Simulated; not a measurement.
# Al3Ru2: tests of the settings

Aim, for Al3Ru2: see how the length of the Broyden history moves the results, then sweep the mixing preconditioner.

Program: an electronic-structure code. Level of theory: DFT PBEsol, scalar-relativistic, plane waves, PAW. These are calculated values, not measurements.

3 further runs of the same task are left out: 2 that didn't finish, 1 set aside as unsound or not needed. Runs told in other sessions of the task aren't counted.

### 1 The starting structure

Symmetry: I4/mmm, No. 139, tetragonal system. The conventional cell has a = 3.078 Å, b = 3.078 Å, c = 14.286 Å, α = 90.00°, β = 90.00°, γ = 90.00°. Around Al (site symmetry 4/mmm) lie 8 Ru at 2.65 Å and 2 Al at 2.77 Å. Al (site symmetry 4mm) has 5 Ru at 2.51 to 2.86 Å and 5 Al at 2.70 to 2.77 Å in its first shell of neighbours. Around Ru (site symmetry 4mm) lie 9 Al at 2.51 to 2.86 Å.

As a file:

```
Al Ru
1.0
    -1.53890    1.53890    7.14310
     1.53890   -1.53890    7.14310
     1.53890    1.53890   -7.14310
Al Ru
3 2
Direct
  0.00000 0.00000 0.00000
  0.80618 0.80618 0.00000
  0.19382 0.19382 0.00000
  0.60587 0.60587 0.00000
  0.39413 0.39413 0.00000
```

Source of the structure: the Materials Project (structure only). It is taken as it stands there.

### 2 The base run, which the others are set against

The input, input.yaml:

```yaml
crystal:
  lattice:
    - [-1.538900875, 1.538900875, 7.14310203]
    - [1.538900875, -1.538900875, 7.14310203]
    - [1.538900875, 1.538900875, -7.14310203]
  atoms:
    - { symbol: Al, position: [0.0, 0.0, 0.0] }
    - { symbol: Al, position: [0.80618462, 0.80618462, 0.0] }
    - { symbol: Al, position: [0.19381538, 0.19381538, 0.0] }
    - { symbol: Ru, position: [0.60586857, 0.60586857, 0.0] }
    - { symbol: Ru, position: [0.39413143, 0.39413143, 0.0] }
basis:
  ecutwfc: 420
kpoints:
  mp_grid: { grid: [16, 16, 16] }
hamiltonian:
  xc: pbesol
scf:
  occupations: { method: gaussian, width: 0.1 }
output:
  forces: true
  stress: true
  eigenvalues: true
  populations: true
```

Its results, from an earlier run: -2642.0028 eV/atom at zero smearing, pressure -1.03 GPa, largest force 0.032 eV/Å, no gap on the mesh, in 6 SCF cycles and 30 s.

### 3 Length of the Broyden history set to 1

input.yaml: that of step 2 with these lines changed.

```diff
@@ -19,2 +19,6 @@
   occupations: { method: gaussian, width: 0.1 }
+  mixing: { ndim: 1, algorithm: broyden }
+  max_iter: 120
+  lower_state_search: "off"
+  initial_density: { chi_scale: 0, normalization: atom }
 output:
@@ -23,2 +27 @@
   eigenvalues: true
-  populations: true
```

Launch:

```sh
> dft run input.yaml --threads 1 --pin off --max-ram 2560MiB --backend cpu --events-out ev --progress --plain --runs-dir out
```

The log of the run, cut to the lines that bear on the results:

```text
Warning: RAYON_NUM_THREADS=1 ignored (pool sized by the plan → 1); use --threads N
[...]
Pseudopotentials: kind: paw
Pseudopotential: Al, paw, valence charge 3, recommended cutoff 420 eV (normal), Al.paw
Pseudopotential: Ru, paw, valence charge 16, recommended cutoff 420 eV (normal), Ru.paw
Functional definition: PBEsol
[...]
Crystal: 5 atoms, lattice volume = 67.666 Å³
Basis set: ecut = 420 eV, 1331 PW (Γ), FFT grids on a1+a3, a2+a3, a3, exchange–correlation on 48×48×100 points (8 copies of the dense FFT grid, shifted against one another)
Bands: 26, of which v1, the nominal top of the filled ones, is band 21 counted from 1 (20 counted from 0)
Symmetry: 16 space group operations
Space group: I4/mmm (ITA 139), of the structure as read, at distance tolerance 4.1e-5 Å
k-points: 349 of 4096
[...]
SCF iter   1: F=—  HF=-13211.672579 eV  |F-HF|=—  |Δ(HF+E_count)|=         —  Δρ=9.76e-2  dr2=7.20e0  ethr=3.10e-3  ⟨swp⟩=6.6  Hψ=41799  notcnv=0
[...]
SCF iter  12: F=-13210.016878 eV  HF=-13210.016878 eV  |F-HF|=4.04e-8  |Δ(HF+E_count)|=   1.20e-7  Δρ=1.27e-5  dr2=9.54e-8  ethr=2.44e-10  ⟨swp⟩=8.2  Hψ=41152  notcnv=0
[...]
SCF converged after 12 iterations
Stability not checked: this state was not tested for a lower state beside it, because the mixer in use, unlike msr1, does not test its closes by its own steps (another_mixer; see scf.mixing.algorithm and scf.lower_state_search)
Free energy (F): -13210.016878 eV
[...]
E sigma→0 (E₀):  -13210.013787 eV
Entropy (-TS):   -0.006180 eV (-1.236 meV/atom)
Fermi energy:    14.641576 eV
[...]
--- Forces (eV/Å), atoms counted from 1 ---
  atom   1  Al    -0.00000000     0.00000000     0.00000000
  atom   2  Al    -0.00000000     0.00000000     0.03179597
  atom   3  Al    -0.00000000     0.00000000    -0.03179597
  atom   4  Ru     0.00000000    -0.00000000    -0.02942798
  atom   5  Ru     0.00000000    -0.00000000     0.02942798
[...]
--- Stress (GPa, compression-positive) ---
       -0.919994       0.000000       0.000000
        0.000000      -0.919994      -0.000000
        0.000000      -0.000000      -1.237226
  P = ⅓ Tr σ = -1.0257 GPa (-10.257 kbar)
--- Band table (eV; the first three rows and the last of 349) ---
  k-point 0: bands = ["-57.1500", "-57.1433", "-27.2395", "-27.1744", "-27.1744", "-27.1665", "-27.1665", "-27.1456", "4.3106", "7.2534", "7.4615", "10.9312", "11.1816", "11.4425", "13.1519", "13.2746", "13.2746", "13.7898", "13.7898", "14.4247", "14.5620", "17.9952", "19.2798", [...]
[...]
```

It took 33 s on 1 thread of Arm Neoverse V2, shared host; peak memory 0.63 GiB.

Result: -2642.0028 eV/atom at zero smearing, pressure -1.03 GPa, largest force 0.032 eV/Å and no gap on the mesh.

### 4 Length of the Broyden history: 3

input.yaml: that of step 3 with these lines changed.

```diff
@@ -19,3 +19,3 @@
   occupations: { method: gaussian, width: 0.1 }
-  mixing: { ndim: 1, algorithm: broyden }
+  mixing: { ndim: 3, algorithm: broyden }
   max_iter: 120
```

Launch:

```sh
> dft run input.yaml --threads 1 --pin off --max-ram 2560MiB --backend cpu --events-out ev --progress --plain --runs-dir out
```

The log of the run, cut to the lines that bear on the results:

```text
Warning: RAYON_NUM_THREADS=1 ignored (pool sized by the plan → 1); use --threads N
[...]
Pseudopotentials: kind: paw
Pseudopotential: Al, paw, valence charge 3, recommended cutoff 420 eV (normal), Al.paw
Pseudopotential: Ru, paw, valence charge 16, recommended cutoff 420 eV (normal), Ru.paw
Functional definition: PBEsol
[...]
Crystal: 5 atoms, lattice volume = 67.666 Å³
Basis set: ecut = 420 eV, 1331 PW (Γ), FFT grids on a1+a3, a2+a3, a3, exchange–correlation on 48×48×100 points (8 copies of the dense FFT grid, shifted against one another)
Bands: 26, of which v1, the nominal top of the filled ones, is band 21 counted from 1 (20 counted from 0)
Symmetry: 16 space group operations
Space group: I4/mmm (ITA 139), of the structure as read, at distance tolerance 4.1e-5 Å
k-points: 349 of 4096
[...]
SCF converged after 9 iterations
Stability not checked: this state was not tested for a lower state beside it, because the mixer in use, unlike msr1, does not test its closes by its own steps (another_mixer; see scf.mixing.algorithm and scf.lower_state_search)
Free energy (F): -13210.016878 eV
[...]
E sigma→0 (E₀):  -13210.013787 eV
Entropy (-TS):   -0.006181 eV (-1.236 meV/atom)
Fermi energy:    14.641570 eV
[...]
--- Forces (eV/Å), atoms counted from 1 ---
  atom   1  Al    -0.00000000     0.00000000     0.00000000
  atom   2  Al    -0.00000000     0.00000000     0.03169109
  atom   3  Al     0.00000000     0.00000000    -0.03169109
  atom   4  Ru     0.00000000     0.00000000    -0.02946474
  atom   5  Ru     0.00000000     0.00000000     0.02946474
[...]
--- Stress (GPa, compression-positive) ---
       -0.919640       0.000000       0.000000
        0.000000      -0.919640      -0.000000
        0.000000      -0.000000      -1.237610
  P = ⅓ Tr σ = -1.0256 GPa (-10.256 kbar)
--- Band table (eV; the first three rows and the last of 349) ---
[... band rows left out ...]
[...]
```

It took 28 s on 1 thread of Arm Neoverse V2, shared host; peak memory 0.63 GiB.

Result: -2642.0028 eV/atom at zero smearing, pressure -1.03 GPa, largest force 0.032 eV/Å and no gap on the mesh.

### 5 Length of the Broyden history: 5

input.yaml: that of step 4 with these lines changed.

```diff
@@ -19,3 +19,3 @@
   occupations: { method: gaussian, width: 0.1 }
-  mixing: { ndim: 3, algorithm: broyden }
+  mixing: { ndim: 5, algorithm: broyden }
   max_iter: 120
```

Launch:

```sh
> dft run input.yaml --threads 1 --pin off --max-ram 2560MiB --backend cpu --events-out ev --progress --plain --runs-dir out
```

The log of the run, cut to the lines that bear on the results:

```text
Warning: RAYON_NUM_THREADS=1 ignored (pool sized by the plan → 1); use --threads N
[...]
Pseudopotentials: kind: paw
Pseudopotential: Al, paw, valence charge 3, recommended cutoff 420 eV (normal), Al.paw
Pseudopotential: Ru, paw, valence charge 16, recommended cutoff 420 eV (normal), Ru.paw
Functional definition: PBEsol
[...]
Crystal: 5 atoms, lattice volume = 67.666 Å³
Basis set: ecut = 420 eV, 1331 PW (Γ), FFT grids on a1+a3, a2+a3, a3, exchange–correlation on 48×48×100 points (8 copies of the dense FFT grid, shifted against one another)
Bands: 26, of which v1, the nominal top of the filled ones, is band 21 counted from 1 (20 counted from 0)
Symmetry: 16 space group operations
Space group: I4/mmm (ITA 139), of the structure as read, at distance tolerance 4.1e-5 Å
k-points: 349 of 4096
[...]
SCF converged after 9 iterations
Stability not checked: this state was not tested for a lower state beside it, because the mixer in use, unlike msr1, does not test its closes by its own steps (another_mixer; see scf.mixing.algorithm and scf.lower_state_search)
Free energy (F): -13210.016878 eV
[...]
E sigma→0 (E₀):  -13210.013787 eV
Entropy (-TS):   -0.006181 eV (-1.236 meV/atom)
Fermi energy:    14.641573 eV
[...]
--- Forces (eV/Å), atoms counted from 1 ---
  atom   1  Al    -0.00000000     0.00000000     0.00000000
  atom   2  Al     0.00000000    -0.00000000     0.03164287
  atom   3  Al    -0.00000000     0.00000000    -0.03164287
  atom   4  Ru     0.00000000     0.00000000    -0.02940901
  atom   5  Ru     0.00000000     0.00000000     0.02940901
[...]
--- Stress (GPa, compression-positive) ---
       -0.919861       0.000000       0.000000
        0.000000      -0.919861      -0.000000
        0.000000      -0.000000      -1.238237
  P = ⅓ Tr σ = -1.0260 GPa (-10.260 kbar)
--- Band table (eV; the first three rows and the last of 349) ---
[... band rows left out ...]
[...]
```

Wall time 31 s (1 thread of Arm Neoverse V2, shared host); peak memory 0.63 GiB.

Read-out: -2642.0028 eV/atom at zero smearing, pressure -1.03 GPa, largest force 0.032 eV/Å and no gap on the mesh.

### 6 Length of the Broyden history set to 8

input.yaml: that of step 5 with these lines changed.

```diff
@@ -19,3 +19,3 @@
   occupations: { method: gaussian, width: 0.1 }
-  mixing: { ndim: 5, algorithm: broyden }
+  mixing: { ndim: 8, algorithm: broyden }
   max_iter: 120
```

Launch:

```sh
> dft run input.yaml --threads 1 --pin off --max-ram 2560MiB --backend cpu --events-out ev --progress --plain --runs-dir out
```

The log of the run, cut to the lines that bear on the results:

```text
Warning: RAYON_NUM_THREADS=1 ignored (pool sized by the plan → 1); use --threads N
[...]
Pseudopotentials: kind: paw
Pseudopotential: Al, paw, valence charge 3, recommended cutoff 420 eV (normal), Al.paw
Pseudopotential: Ru, paw, valence charge 16, recommended cutoff 420 eV (normal), Ru.paw
Functional definition: PBEsol
[...]
Crystal: 5 atoms, lattice volume = 67.666 Å³
Basis set: ecut = 420 eV, 1331 PW (Γ), FFT grids on a1+a3, a2+a3, a3, exchange–correlation on 48×48×100 points (8 copies of the dense FFT grid, shifted against one another)
Bands: 26, of which v1, the nominal top of the filled ones, is band 21 counted from 1 (20 counted from 0)
Symmetry: 16 space group operations
Space group: I4/mmm (ITA 139), of the structure as read, at distance tolerance 4.1e-5 Å
k-points: 349 of 4096
[...]
SCF converged after 9 iterations
Stability not checked: this state was not tested for a lower state beside it, because the mixer in use, unlike msr1, does not test its closes by its own steps (another_mixer; see scf.mixing.algorithm and scf.lower_state_search)
Free energy (F): -13210.016878 eV
[...]
E sigma→0 (E₀):  -13210.013787 eV
Entropy (-TS):   -0.006181 eV (-1.236 meV/atom)
Fermi energy:    14.641584 eV
[...]
--- Forces (eV/Å), atoms counted from 1 ---
  atom   1  Al    -0.00000000     0.00000000     0.00000000
  atom   2  Al     0.00000000     0.00000000     0.03160740
  atom   3  Al     0.00000000     0.00000000    -0.03160740
  atom   4  Ru     0.00000000     0.00000000    -0.02939990
  atom   5  Ru     0.00000000     0.00000000     0.02939990
[...]
--- Stress (GPa, compression-positive) ---
       -0.919917       0.000000       0.000000
        0.000000      -0.919917      -0.000000
        0.000000       0.000000      -1.238535
  P = ⅓ Tr σ = -1.0261 GPa (-10.261 kbar)
--- Band table (eV; the first three rows and the last of 349) ---
[... band rows left out ...]
[...]
```

Run time: 31 s. Hardware: 1 thread of Arm Neoverse V2, shared host; peak memory 0.64 GiB.

This run gives -2642.0028 eV/atom at zero smearing, pressure -1.03 GPa, largest force 0.032 eV/Å and no gap on the mesh.

### 7 What the length of the Broyden history changes

All start from plain superposed atomic densities. The mixer is switched to Broyden's for this series.

```csv
length of the Broyden history,converged,SCF cycles,energy above the lowest (meV/atom),CPU time
1,yes,12,0.00,33 s
3,yes,9,0.00,28 s
5,yes,9,0.00,31 s
8,yes,9,0.00,31 s
```

The times were taken beside other jobs on the same host; read them as orders of magnitude.

Residual dr2 (eV) at cycles 1, 3, 5 and 9:

| length of the Broyden history | 1 | 3 | 5 | 9 |
| --- | --- | --- | --- | --- |
| 1 | 7.2e+00 | 2.6e-01 | 1.9e-03 | 1.0e-05 |
| 3 | 7.2e+00 | 2.6e-01 | 7.7e-04 | 9.6e-08 |
| 5 | 7.2e+00 | 2.6e-01 | 7.7e-04 | 2.1e-08 |
| 8 | 7.2e+00 | 2.6e-01 | 7.7e-04 | 3.0e-08 |

[end of part 1 of 2]
